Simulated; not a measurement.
# CuO2 (Cmcm): further runs

One crystal, CuO2, is run at these levels: PBEsol, LDA, r2SCAN; tasks: density of states, band structure.

Everything below comes from runs of the program. Logs are shortened: lines on timing, memory, paths and dates and some standing lists are left out, and cuts for length are marked.

**1. The structure**

The structure is orthorhombic, space group Cmcm (No. 63). The conventional cell has a = 2.825 Å, b = 10.421 Å, c = 4.343 Å, α = 90.00°, β = 90.00°, γ = 90.00°. Around Cu (site symmetry m2m) lie 4 O at 1.86 to 1.90 Å. O (site symmetry m2m) is surrounded by 2 Cu at 1.90 Å. O (site symmetry m2m) is surrounded by 2 Cu at 1.86 Å.

The cell comes from a database or a generator and needn't be the stable form of this composition.

**2. Density of states, PBEsol**

Contents of input.yaml:

```yaml
crystal:
  lattice:
    - [1.412615, -5.210747, 0.0]
    - [1.412615, 5.210747, 0.0]
    - [0.0, 0.0, 4.343424]
  atoms:
    - { symbol: Cu, position: [0.167253, 0.832747, 0.75] }
    - { symbol: Cu, position: [0.832747, 0.167253, 0.25] }
    - { symbol: O, position: [0.78897, 0.21103, 0.75] }
    - { symbol: O, position: [0.21103, 0.78897, 0.25] }
    - { symbol: O, position: [0.551486, 0.448514, 0.75] }
    - { symbol: O, position: [0.448514, 0.551486, 0.25] }
hamiltonian:
  xc: pbesol
  pseudopotentials: { kind: paw }
kpoints:
  mp_grid: { grid: [8, 8, 6] }
scf:
  occupations: { method: fermi_dirac, width: 0.05 }
  n_extra_bands: 15
output:
  forces: true
  stress: true
  eigenvalues: true
  dos: { projected: false, de: 0.05, nscf_kmesh: { grid: [12, 12, 9] } }
  write_density: true
  write_potential: true
  elf: true
  volumetric_format: npy
```

Potentials or basis: built-in PAW.

Started as:

```bash
$ dft run input.yaml --threads 2 --pin off --max-ram 5632MiB --backend cpu --events-out ev --progress --plain --runs-dir out
```

Standard output:

```text
Warning: RAYON_NUM_THREADS=2 ignored (pool sized by the plan → 2); use --threads N
scf.n_extra_bands = 15 over 31 filled bands (N_el = 62.0): the run solves 46 bands
Engine: dft, x86_64-unknown-linux-gnu
Pseudopotentials: kind: paw
Pseudopotential: Cu, paw, valence charge 19, recommended cutoff 420 eV (normal), Cu.paw
Pseudopotential: O, paw, valence charge 6, recommended cutoff 420 eV (normal), O.paw
Functional definition: PBEsol
  exchange = pbesol_x
  correlation = pbesol_c
Crystal: 6 atoms, lattice volume = 63.942 Å³
Basis set: ecut = 420 eV, 1259 PW (Γ), exchange–correlation on 80×80×60 points (8 copies of the dense FFT grid, shifted against one another)
Bands: 46, of which v1, the nominal top of the filled ones, is band 31 counted from 1 (30 counted from 0)
Symmetry: 8 space group operations
Space group: Cmcm (ITA 63), of the structure as read, at distance tolerance 4.0e-5 Å
k-points: 84 of 384
Non-local potential: Cu, projectors of the file, l = 0: 3, l = 1: 2, l = 2: 3, l = 3: 1
Non-local potential: O, projectors of the file, l = 0: 2, l = 1: 2, l = 2: 1
PAW form: soft (Blöchl's): semilocal exchange-correlation on the pseudo side does not see the compensation charge
PAW frozen core: Cu, regenerated for the run's functional, and the local potential with it (the file was generated under x = pbe(κ = 0.804, μ = 0.2195149727645171), c = pbe(β = 0.06672455060314922))
PAW frozen core: O, regenerated for the run's functional, and the local potential with it (the file was generated under x = pbe(κ = 0.804, μ = 0.2195149727645171), c = pbe(β = 0.06672455060314922))
PAW one-centre angular grid: Cu, 590 points (default); XC on 64 Gauss nodes
PAW one-centre angular grid: O, 110 points (default); XC on 64 Gauss nodes
Initial density: superposition of atomic densities (neutral atoms: chi_scale 0, normalization atom), corrected by the library's trained network
Initial wavefunctions: pseudopotential atomic-orbital guess
Functional: x = pbesol(κ = 0.804, μ = 0.12345679012345678), c = pbesol(β = 0.046)
SCF iter   1: F=—  HF=-15411.099320 eV  |F-HF|=—  |Δ(HF+E_count)|=         —  Δρ=1.55e-2  dr2=8.54e-2  ethr=1.77e-3  ⟨swp⟩=5.2  Hψ=14909  notcnv=0  defer=156
preconditioner: auto → LDOS  [metal: Δε(μ)=0.007 eV  Ē_g=17.005 eV  σ=0.050 eV  W_gap=0.04  n_scr=14 (ndim 8)  ℏωp=31.5 eV  f_vac=0.120  D(μ)=4.35/eV (n_scr^D=44)  β→1.0]
SCF iter   2: F=—  HF=-15411.097337 eV  |F-HF|=—  |Δ(HF+E_count)|=   1.98e-3  Δρ=1.78e-2  dr2=9.97e-2  ethr=1.38e-4  ⟨swp⟩=2.0  Hψ=7875  notcnv=0  defer=524
SCF iter   3: F=—  HF=-15411.069204 eV  |F-HF|=—  |Δ(HF+E_count)|=   2.81e-2  Δρ=6.44e-3  dr2=1.96e-2  ethr=1.38e-4  ⟨swp⟩=2.0  Hψ=6511  notcnv=0  defer=524
SCF iter   4: F=—  HF=-15411.067205 eV  |F-HF|=—  |Δ(HF+E_count)|=   2.00e-3  Δρ=1.51e-3  dr2=9.43e-4  ethr=3.15e-5  ⟨swp⟩=1.9  Hψ=3484  notcnv=0  defer=524
SCF iter   5: F=—  HF=-15411.067091 eV  |F-HF|=—  |Δ(HF+E_count)|=   1.14e-4  Δρ=4.28e-4  dr2=8.93e-5  ethr=1.52e-6  ⟨swp⟩=2.0  Hψ=4771  notcnv=0  defer=524
SCF iter   6: F=—  HF=-15411.067181 eV  |F-HF|=—  |Δ(HF+E_count)|=   9.01e-5  Δρ=1.54e-4  dr2=1.24e-5  ethr=1.44e-7  ⟨swp⟩=1.0  Hψ=3340  notcnv=0  defer=524
SCF iter   7: F=—  HF=-15411.067180 eV  |F-HF|=—  |Δ(HF+E_count)|=   1.17e-6  Δρ=5.97e-5  dr2=1.73e-6  ethr=1.99e-8  ⟨swp⟩=1.0  Hψ=3340  notcnv=0  defer=524
SCF iter   8: F=—  HF=-15411.067180 eV  |F-HF|=—  |Δ(HF+E_count)|=   1.66e-7  Δρ=2.07e-5  dr2=1.89e-7  ethr=2.79e-9  ⟨swp⟩=1.0  Hψ=3341  notcnv=0  defer=524
SCF iter   9: F=-15411.067180 eV  HF=-15411.067180 eV  |F-HF|=4.98e-8  |Δ(HF+E_count)|=   7.26e-9  Δρ=9.55e-6  dr2=4.95e-8  ethr=1.61e-10  ⟨swp⟩=12.4  Hψ=24347  notcnv=0
SCF 1 converged in 9 iterations: F = -15411.067180 eV  dr2 = 4.95e-8
NSCF: frozen V_eff on 215 k-points
SCF converged after 9 iterations
Free energy (F): -15411.067180 eV
Harris-Foulkes:  -15411.067180 eV  (|F-HF|=4.98e-8)
Internal energy: -15411.029667 eV  (E = F + TS)
E sigma→0 (E₀):  -15411.048424 eV
Entropy (-TS):   -0.037512 eV (-6.252 meV/atom)
Fermi energy:    7.343128 eV
--- Per-component energies (eV) ---
  E_band       = -1115.928870
  E_kinetic    = 1272.559821
  E_local      = -12224.472582  (includes V_loc(G=0)·N_el)
  E_nonlocal   = 950.310328
  E_hartree    = 5233.255881
  E_xc         = -463.620801
  E_vxc        = -596.897336  (∫ρ·V_xc dr)
  E_paw        = -3829.673077  (= ΣΔE_a)
  E_vpaw       = -983.973380  (= ΣTr[D̂ρ^β])
  E_aug_tail   = 0.009430  (compensation charges beyond the density's cutoff)
  E_ewald      = -6349.952223
  E_core_change = 0.553556  (= ΣΔE_core)
  E_smearing   = -0.037512  (= −TS)
  E_closure    = -0.000000  (closes the sum)
  Σ components = -15411.067180   (vs F -15411.067180, Δ=0.00e0)
--- Forces (eV/Å), atoms counted from 1 ---
  atom   1  Cu     0.00000000    -0.00847446    -0.00000000
  atom   2  Cu     0.00000000     0.00847446     0.00000000
  atom   3  O      0.00000000     0.50956870     0.00000000
  atom   4  O      0.00000000    -0.50956870    -0.00000000
  atom   5  O      0.00000000    -0.37159961    -0.00000000
  atom   6  O      0.00000000     0.37159961     0.00000000
  max |Σ_I F_I| component: 1.11e-16 eV/Å
--- Stress (GPa, compression-positive) ---
      -10.893042      -0.000000      -0.000000
       -0.000000      -8.578477      -0.000000
       -0.000000      -0.000000      -6.700440
  P = ⅓ Tr σ = -8.7240 GPa (-87.240 kbar)
--- Band table (eV; the first three rows and the last of 84) ---
  k-point 0: bands = ["-105.9656", "-105.9652", "-63.7196", "-63.7182", "-63.6094", "-63.6069", "-62.9970", "-62.9929", "-11.8389", "-10.2998", "-10.1341", "-9.4888", "1.1487", "1.3502", "1.3512", "1.5780", "1.7065", "3.0771", "3.9570", "4.0674", "4.2169", "4.4270", "4.7212", "4.9757", "4.9878", "5.6425", "5.9173", "5.9765", "6.2314", "6.2862", "6.7188", "7.2413", "8.3205", "8.6064", "13.1854", "17.4794", "18.1412", "18.7625", "18.9834", "20.1361", "22.9852", "23.7370", "24.0071", "25.7143", "26.9970", "27.0166"]
  k-point 1: bands = ["-105.9656", "-105.9653", "-63.7195", "-63.7183", "-63.6092", "-63.6070", "-62.9967", "-62.9931", "-11.7461", "-10.4150", "-10.0883", "-9.5279", "1.0366", "1.3040", "1.4855", "1.5852", "1.6969", "3.2340", "3.7326", "4.0144", "4.2047", "4.3626", "4.7776", "5.0845", "5.0870", "5.1821", "5.6288", "6.0080", "6.2194", "6.8927", "7.0035", "7.1034", "8.3424", "8.5884", "13.5674", "17.3841", "17.5375", "18.6552", "19.4696", "20.1829", "22.5068", "23.9656", "24.8383", "25.9897", "26.6140", "26.8665"]
  k-point 2: bands = ["-105.9655", "-105.9653", "-63.7192", "-63.7186", "-63.6087", "-63.6075", "-62.9960", "-62.9939", "-11.4860", "-10.7195", "-9.9641", "-9.6388", "0.9655", "1.1822", "1.6061", "1.6712", "1.7674", "2.9976", "3.5422", "3.9274", "4.1867", "4.2607", "4.8694", "4.9381", "5.2804", "5.3561", "5.5744", "5.9154", "6.1986", "6.6291", "7.2626", "7.6480", "8.3989", "8.5387", "14.5418", "16.8349", "17.1270", "17.9383", "20.2326", "20.4736", "22.3900", "24.2968", "25.6298", "26.1259", "26.2322", "26.5188"]
  k-point 83: bands = ["-105.9654", "-105.9654", "-63.7189", "-63.7189", "-63.6081", "-63.6081", "-62.9949", "-62.9949", "-10.9939", "-10.9939", "-9.9695", "-9.9695", "1.6629", "1.6629", "1.7146", "1.7146", "2.2039", "2.2039", "3.3850", "3.3850", "4.1596", "4.1596", "4.7246", "4.7246", "5.2335", "5.2335", "5.4052", "5.4052", "6.7762", "6.7762", "7.4140", "7.4140", "8.5654", "8.5654", "16.5656", "16.5656", "16.8224", "16.8224", "21.8800", "21.8800", "22.8607", "22.8607", "24.0468", "24.0468", "26.0044", "26.0044"]
```

dos.tsv:

```text
# E-E_F[eV]	g_bin_mean(E)[states/eV]	N(E)
# format = dft-dos/2
# fermi_ev = 7.340097
# fermi_mp_grid = 12 12 9
# fermi_mp_shift = 0 0 0
# nscf_kmesh_grid = 12 12 9
# nscf_kmesh_shift = 0 0 0
# tetrahedron_fermi_ev = 7.346562
# g_bin_mean(E): the states in a bin one row spacing wide, centred on E, divided by that spacing. States that the method places at a single energy (under output.dos.method: tetrahedron, those of a tetrahedron whose four corners have one energy) are counted whole in the row whose bin holds that energy (on the edge of two bins, in the lower row). The sum of g_bin_mean over a run of rows, times the row spacing, is the number of states from half a spacing under the first of them to half a spacing over the last (a plain sum, not the trapezoid rule).
-113.805735	0.000000e0	0.000000e0
-113.755735	0.000000e0	0.000000e0
-113.705735	0.000000e0	0.000000e0
-113.655735	0.000000e0	0.000000e0
-113.605735	0.000000e0	0.000000e0
-113.555735	0.000000e0	0.000000e0
[... 2687 lines left out ...]
20.844265	0.000000e0	9.200000e1
20.894265	0.000000e0	9.200000e1
```

Wall time 13 s (2 threads of AMD EPYC 7R13 (Zen 3), shared host); peak memory 0.69 GiB.

Results:

```
Free energy                          : -15411.0672 eV
Pressure                             : -8.7 GPa
Largest force                        : 0.510 eV/Å
Band gap on the k mesh               : none (metal or under the smearing width)
Density of states at the Fermi level : 6.50 states/eV per cell
```

Forces in eV/Å, atoms in the order of the input:
```
Cu   0.000 -0.008  0.000
Cu   0.000  0.008  0.000
O    0.000  0.510  0.000
O    0.000 -0.510  0.000
O    0.000 -0.372  0.000
O    0.000  0.372  0.000
```

States per cell in windows of 1 eV (zero at the Fermi level; states under -8 eV left out):
```csv
from (eV),total
-8.0,0.00
-7.0,1.99
-6.0,7.36
-5.0,5.14
-4.0,6.82
-3.0,8.27
-2.0,5.23
-1.0,3.59
0.0,5.19
1.0,0.41
2.0,0.00
3.0,0.00
4.0,0.00
5.0,0.01
6.0,0.17
7.0,0.40
```

Caveat: the pressure holds a Pulay correction of +0.9 GPa for the finite cutoff; the run has no spin polarisation; semilocal functionals often make such compounds metallic where correlation or magnetic order opens a gap, which also shifts bond lengths; the PAW data sets come from PBE, with cores solved anew for the run's functional, which leaves a small shift of forces and pressure; the density of states is complete only up to the lowest level of the last band computed. With open d or f shells a metallic result of PBEsol can be an artefact of self-interaction; +U or a hybrid may open a gap.

[end of part 1 of 2]
